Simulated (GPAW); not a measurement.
# InPt (R-3m) in GPAW: phonons with PBE

Aim: the phonons of InPt with PBE.

Program: GPAW 26.7.0. These are calculated values, not measurements. Logs are shortened: lines on timing, memory, paths and dates and some standing lists are left out, and cuts for length are marked. The log counts tension as positive stress, the text compression.

## Step 1: The crystal as given

The structure is trigonal, space group R-3m (No. 166). The conventional cell has a = 3.165 Å, b = 3.165 Å, c = 12.986 Å, α = 90.00°, β = 90.00°, γ = 120.00°. Pt (site symmetry -3m) has 6 In at 2.83 Å and 6 Pt at 3.16 Å as nearest neighbours. In (site symmetry -3m) has 6 Pt at 2.83 Å and 6 In at 3.16 Å as nearest neighbours.

The cell comes from a database or a generator and needn't be the stable form of this composition.

## Step 2: Phonons, PBE

Contents of run.py:

```python
import json
import numpy as np
from ase import Atoms
from ase.constraints import FixSymmetry
from ase.io import read, write
from ase.optimize import BFGS
from phonopy import Phonopy
from phonopy.structure.atoms import PhonopyAtoms
from gpaw import GPAW, PW

atoms = read('POSCAR')

calc = GPAW(mode=PW(510),
            xc='PBE',
            kpts={'size': (7, 7, 7), 'gamma': True},
            occupations={'name': 'fermi-dirac', 'width': 0.05},
            nbands=26,
            convergence={'density': 1e-06, 'eigenstates': 1e-09},
            maxiter=150,
            txt='gpaw.txt')
atoms.calc = calc
atoms.set_constraint(FixSymmetry(atoms))
BFGS(atoms, trajectory='relax.traj', logfile='-').run(fmax=0.005, steps=40)
atoms.set_constraint()
energy = atoms.get_potential_energy()
forces = atoms.get_forces()
stress = atoms.get_stress()
calc.write('gs.gpw')
write('result.traj', atoms)
print('Cell:', atoms.cell.cellpar().round(4))
print(atoms.get_scaled_positions().round(5))

def force_constants(scale):
    unit = PhonopyAtoms(symbols=atoms.get_chemical_symbols(), cell=atoms.cell[:] * scale**(1 / 3),
                        scaled_positions=atoms.get_scaled_positions())
    ph = Phonopy(unit, supercell_matrix=np.diag([1, 1, 1]), primitive_matrix=np.eye(3), symprec=1e-4)
    ph.generate_displacements(distance=0.01)
    forces = []
    for i, sc in enumerate(ph.supercells_with_displacements):
        a = Atoms(sc.symbols, cell=sc.cell, scaled_positions=sc.scaled_positions, pbc=True)
        c = GPAW(mode=PW(510),
                 xc='PBE',
                 kpts={'size': (7, 7, 7), 'gamma': True},
                 occupations={'name': 'fermi-dirac', 'width': 0.05},
                 nbands=26,
                 convergence={'density': 1e-06, 'eigenstates': 1e-09},
                 maxiter=150,
                 txt=f'disp-{scale:.3f}-{i:02d}.txt')
        a.calc = c
        f = a.get_forces()
        forces.append(f - f.mean(axis=0))
        print(f'displacement {i}: drift', f.mean(axis=0).round(5), flush=True)
    ph.forces = forces
    ph.produce_force_constants()
    ph.symmetrize_force_constants()
    return ph

qpoints = [[0.0, 0.0, 0.0]]
results = {}
for scale in [1.0]:
    ph = force_constants(scale)
    ph.run_qpoints(qpoints)
    nu = ph.qpoints.frequencies * 33.35641  # THz to cm^-1
    results[f'{scale:.3f}'] = nu.tolist()
    for qp, f in zip(qpoints, nu):
        print(scale, np.round(qp, 4), f.round(2))
json.dump(results, open('phonons.json', 'w'))
```

Contents of POSCAR:

```
InPt
1.0
    1.5824430615      0.9136239275      4.3286344515
   -1.5824430615      0.9136239275      4.3286344515
    0.0000000000     -1.8272478551      4.3286344515
Pt In
1 1
Direct
    0.0000000000      0.0000000000      0.0000000000
    0.5000000000      0.5000000000      0.5000000000
```

Potentials or basis: GPAW PAW data sets (gpaw-data 1.2.1), pw.

On the command line:

```bash
> OMP_NUM_THREADS=1 python run.py
```

gpaw.txt:

```text
__  _  _
 | _ |_)|_||  |
 |__||  | ||/\| - 26.7.0

Input parameters:
  mode=PW(ecut=510.0),
  convergence={'density': 1e-06, 'eigenstates': 1e-09},
  kpts=MonkhorstPack(size=(7, 7, 7), gamma=True),
  maxiter=150,
  nbands=26,
  occupations=Occupations(name='fermi-dirac', width=0.05),
  xc=XC(name='PBE')

Diagonalizing LCAO Hamiltonian
Converting LCAO to pw mode

       In

       Pt

Atoms  # Å, Bohr magnetons
|   | symbol |        x |         y |        z |    initial magnetic moments |
|---|--------|----------|-----------|----------|-----------------------------|
| 0 |     Pt | 0.000000 |  0.000000 | 0.000000 | ( 0.0000,  0.0000,  0.0000) |
| 1 |     In | 0.000000 | -0.000000 | 6.492952 | ( 0.0000,  0.0000,  0.0000) |

Unit cell  # Å
| periodic |         x |         y |        z |  lengths |    angles |
|----------|-----------|-----------|----------|----------|-----------|
|      yes |  1.582443 |  0.913624 | 4.328634 | 4.698501 | 39.363752 |
|      yes | -1.582443 |  0.913624 | 4.328634 | 4.698501 | 39.363752 |
|      yes |  0.000000 | -1.827248 | 4.328634 | 4.698501 | 39.363752 |

Number of symmetries: 12
Symmetry operations  # r_c * U_cc + t_c -> r_c
|    | kind |            matrix            |
|----|------|------------------------------|
|  0 |  E   |  1, 0, 0,  0, 1, 0,  0, 0, 1 |
|  1 |  σ   |  1, 0, 0,  0, 0, 1,  0, 1, 0 |
|  2 |  σ   |  0, 1, 0,  1, 0, 0,  0, 0, 1 |
|  3 |  C3  |  0, 1, 0,  0, 0, 1,  1, 0, 0 |
|  4 |  C3  |  0, 0, 1,  1, 0, 0,  0, 1, 0 |
|  5 |  σ   |  0, 0, 1,  0, 1, 0,  1, 0, 0 |
|  6 |  C2  |  0, 0,-1,  0,-1, 0, -1, 0, 0 |
|  7 |  S6  |  0, 0,-1, -1, 0, 0,  0,-1, 0 |
|  8 |  S6  |  0,-1, 0,  0, 0,-1, -1, 0, 0 |
|  9 |  C2  |  0,-1, 0, -1, 0, 0,  0, 0,-1 |
| 10 |  C2  | -1, 0, 0,  0, 0,-1,  0,-1, 0 |
| 11 |  i   | -1, 0, 0,  0,-1, 0,  0, 0,-1 |

BZ-sampling:
  Number of BZ points: 343
  Number of IBZ points: 44

  Monkhorst-Pack size: [7, 7, 7]
  Monkhorst-Pack shift: [0, 0, 0]

K-points  # in reciprocal-cell coordinates
|     |                                coordinates |     weight |
|-----|--------------------------------------------|------------|
|   0 | (  0.00000000,   0.00000000,   0.00000000) | 0.00291545 |
|   1 | (  0.14285714,   0.00000000,  -0.14285714) | 0.01749271 |
|   2 | (  0.14285714,   0.00000000,   0.00000000) | 0.01749271 |
|   3 | (  0.14285714,   0.14285714,  -0.14285714) | 0.01749271 |
|   4 | (  0.14285714,   0.14285714,   0.00000000) | 0.01749271 |
|   5 | (  0.14285714,   0.14285714,   0.14285714) | 0.00583090 |
|   6 | (  0.28571429,  -0.14285714,  -0.14285714) | 0.01749271 |
|   7 | (  0.28571429,   0.00000000,  -0.28571429) | 0.01749271 |
|   8 | (  0.28571429,   0.00000000,  -0.14285714) | 0.03498542 |
|   9 | (  0.28571429,   0.00000000,   0.00000000) | 0.01749271 |
| ... |                                            |            |
|  43 | (  0.42857143,   0.42857143,   0.42857143) | 0.00583090 |

Plane wave coefficients: 1001
Cutoff: 510.0 eV

Spin-components: 1 (collinear spins)
Bands:           26
Projectors:      12
Spin-degeneracy: 2
Datatype:        complex128

Parallelization:
  kpt:    1
  domain: 1
  band:   1

Density:
  Valence electrons: 29.0
  Components: 1
  Grid points: [25 25 25]
  Charge: 0.0  # |e|

Potential:
  Grid points: [25 25 25]

species:
  Pt:
    name:    Platinum
    Z:       78.0
    valence: 16
    core:    62
    charge:  0.0  # [|e|]
    compensation charges:
      type: gauss
      rc: 0.41  # [Å]
      lmax: 2
    cutoffs:
      filter: 2.26  # [Å]
      core: 2.26  # [Å]
    projectors
    | kind |    occ | energy [eV] | rcut [Å] |
    |------|--------|-------------|----------|
    |   6s |  1.000 |      -5.628 |    1.307 |
    |   5p |  6.000 |     -56.051 |    1.371 |
    |   6p |  0.000 |      -0.845 |    1.371 |
    |   5d |  9.000 |      -6.153 |    1.307 |
    |    s |        |      21.583 |    1.307 |
    |    d |        |      21.058 |    1.307 |

    Using partial waves for Pt as LCAO basis

  In:
    name:    Indium
    Z:       49.0
    valence: 13
    core:    36
    charge:  0.0  # [|e|]
    compensation charges:
      type: gauss
      rc: 0.36  # [Å]
      lmax: 2
    cutoffs:
      filter: 2.09  # [Å]
      core: 2.48  # [Å]
    projectors
    | kind |    occ | energy [eV] | rcut [Å] |
    |------|--------|-------------|----------|
    |   5s |  2.000 |      -8.203 |    1.185 |
    |   5p |  1.000 |      -2.521 |    1.244 |
    |   4d | 10.000 |     -18.629 |    1.148 |
    |    s |        |      19.008 |    1.185 |
    |    p |        |      24.691 |    1.244 |
    |    d |        |       8.583 |    1.148 |

    Using partial waves for In as LCAO basis

Reference energy: -660350.782428  # eV

eigensolver:
  PPCG
  Converge bands: occupied
  niter=2

density mixing:
  MSR1-Mixer
  Pratt-step length: 0.05
  Maximum mixing coefficient: 0.75
  Old densities: 10
  SVD Regularization: 0.005
  Good broyden scale: 1.0
  Trust region scale: 1.0
  Backstep threshold: 4.0
  History deletion threshold: 6.0
  Fourier metric: weight=20.0, sigma=0.015

occupation numbers:
  Fermi-Dirac:
    width: 0.0500  # eV

poisson solver:
  ecut: 4080.0  # eV

xc functional:
  name: PBE with 2 nearest neighbor stencil

convergence criteria:
- Maximum integral of absolute [dens]ity change: 1e-06 electrons / valence electron
- Maximum integral of absolute [eigenst]ate change: 1e-09 eV^2 / valence electron
- Maximum [total energy] change in last 3 cyles: 0.0005 eV / valence electron
maximum number of iterations: 150

SCF iterations
|iter     | |      energy | eigst |  dens |
|---------|-|-------------|-------|-------|
|iter:   1| |  -10.060590 | -0.00 |       |
|iter:   2| |   -9.983195 | -2.46 | -1.32 |
|iter:   3| |   -9.748916 | -2.28 | -1.37 |
|iter:   4| |   -9.739879 | -2.97 | -1.82 |
|iter:   5| |   -9.741308c| -3.50 | -2.26 |
|iter:   6| |   -9.740867c| -4.86 | -2.84 |
|iter:   7| |   -9.740907c| -5.82 | -3.43 |
|iter:   8| |   -9.740908c| -6.57 | -3.95 |
|iter:   9| |   -9.740908c| -8.24 | -4.68 |
|iter:  10| |   -9.740908c| -9.11c| -5.17 |
|iter:  11| |   -9.740908c| -9.44c| -5.85 |
|iter:  12| |   -9.740908c|-10.05c| -6.54c|

Converged in 12 steps
Energy contributions relative to reference atoms: (reference = -660350.782428)

Energy contributions:
  Kinetic:           5.375892
  Coulomb:          -5.196810
  Zero:             -0.412924
  External:          0.000000
  Xc:               -9.503558
  Entropy:          -0.007016
  Spinorbit:         0.000000
  ----------------------------
  Free energy:      -9.744416
  Extrapolated:     -9.740908

dipole moment: (-0.000000, 0.000000, -43.870758)  # |e|*Ang

Fermi level: 9.831
Eigenvalues  # (at kpt = [0.000, 0.000, 0.000])
| band index |      eig [eV] | occ [0-2] |
|------------|---------------|-----------|
|          0 |       -42.733 |     2.000 |
|        ... |               |           |
|          7 |        -4.529 |     2.000 |
|          8 |        -0.562 |     2.000 |
|          9 |         5.317 |     2.000 |
|         10 |         7.056 |     2.000 |
|         11 |         7.056 |     2.000 |
|         12 |         7.851 |     2.000 |
[... 8 lines left out ...]
|         21 |        25.241 |     0.000 |
|         22 |        26.099 |     0.000 |
|        ... |               |           |
|         25 |        31.257 |     0.000 |

No gap
No difference between direct/indirect transitions

Forces  # eV/Ang
|        x |        y |       z |
|----------|----------|---------|
| -0.00000 |  0.00000 | 0.00000 |  # Pt   0
|  0.00000 | -0.00000 | 0.00000 |  # In   1

Stress tensor  # eV/Ang^3
|         x |         y |         z |
|-----------|-----------|-----------|
|  0.006362 | -0.000000 |  0.000000 |
| -0.000000 |  0.006362 | -0.000000 |
|  0.000000 | -0.000000 |  0.010003 |

# Writing to gs.gpw (mode='')
```

It took 3.3 min on 1 thread of AMD EPYC 7R43 (Zen 3), shared host; peak memory 0.27 GiB.

Results:

```yaml
Free_energy: -9.7444 eV
Pressure_after_relaxing: -1.2 GPa
Band_gap_on_the_k_mesh: none (metal or under the smearing width)
Highest_phonon_frequency_at_Γ: 169 cm⁻¹
```

Final structure:
```
Pt In
1.0
     1.58244    0.91362    4.32863
    -1.58244    0.91362    4.32863
     0.00000   -1.82725    4.32863
Pt In
1 1
Cartesian
  0.0000 0.0000 0.0000
  0.0000 0.0000 6.4930
```

Levels at points of the mesh, in eV from the Fermi level:
```
           k point  band 13  band 14  band 15  band 16  band 17  band 18
(0.00, 0.00, 0.00)    -1.98    -1.98    -1.25     3.06    10.40    10.40
```

Phonon frequencies in cm⁻¹ (negative: imaginary):
| q point | frequencies |
| --- | --- |
| (0.000, 0.000, 0.000) | 0 0 0 94 94 169 |

Caveat: the cutoff is short for stress and forces, so pressures can be off by a GPa or more; the program warned that so skewed a cell can give wrong results. The run has no spin-orbit coupling, so splittings on Pt are missing.
